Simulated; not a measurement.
GaPPt5:

```
Pt Ga P
1.0
     3.91763    0.00000    0.00000
     0.00000    3.91763    0.00000
     0.00000    0.00000    6.88460
Pt Ga P
5 1 1
Direct
  0.00000 0.00000 0.00000
  0.50000 0.00000 0.71008
  0.50000 0.00000 0.28992
  0.00000 0.50000 0.71008
  0.00000 0.50000 0.28992
  0.50000 0.50000 0.00000
  0.00000 0.00000 0.50000
```

The cell comes from a database or a generator and needn't be the stable form of this composition.

- Program: an electronic-structure code
- Task: single point
- Functional: PBEsol
- Potentials or basis: built-in PAW
- Cutoff: 420 eV (not typed: the program's choice for these potentials)
- k mesh: 7 × 7 × 4
- Occupations: fermi-dirac, width 0.05 eV
- Spin: no spin polarisation

On this cell: pressure -3.5 GPa; largest force 0.065 eV/Å; band gap on the k mesh none (metal or under the smearing width).

The same run follows on a disturbed copy (atoms moved at random, drawn with an rms of 0.05 Å):

```
Pt Ga P
1.0
     3.91763    0.00000    0.00000
     0.00000    3.91763    0.00000
     0.00000    0.00000    6.88460
Pt Ga P
5 1 1
Direct
  0.98557 0.00048 0.99738
  0.50117 0.00437 0.71872
  0.49030 0.01672 0.28711
  0.99420 0.49167 0.71177
  0.99979 0.49009 0.29277
  0.49512 0.51049 0.00198
  0.00127 0.99867 0.49748
```

Task: What does the disturbed cell give?

Result: The energy (extrapolated to zero smearing) moves by +17.6 meV/atom; pressure -2.8 GPa; largest force 1.272 eV/Å; band gap on the k mesh none (metal or under the smearing width).

Forces in eV/Å, atoms in the order of the input:
```
Pt   0.298 -0.239  0.514
Pt  -0.475 -0.407 -0.699
Pt   0.455 -0.929  0.201
Pt   0.275  0.663 -0.280
Pt  -0.339  1.222 -0.099
Ga  -0.053 -0.009  0.004
P   -0.161 -0.300  0.358
```

Stress tensor (GPa, compression positive):
```
-1.84 -0.21  0.21
-0.21 -3.04 -0.16
 0.21 -0.16 -3.38
```

Caveats: the PAW data sets come from PBE, with cores solved anew for the run's functional, which leaves a small shift of forces and pressure.

Of two timed runs behind this (PBEsol single point; inputs of 7 atoms), the shorter took 3.8 s of wall time and the longer 21 s, on 4 threads of Arm Neoverse V2. Launch command: `dft run input.yaml --threads 4 --pin off --max-ram 11264MiB --backend cpu --events-out ev --progress --plain --runs-dir out`. The hosts were shared with other jobs. The program was a development build.
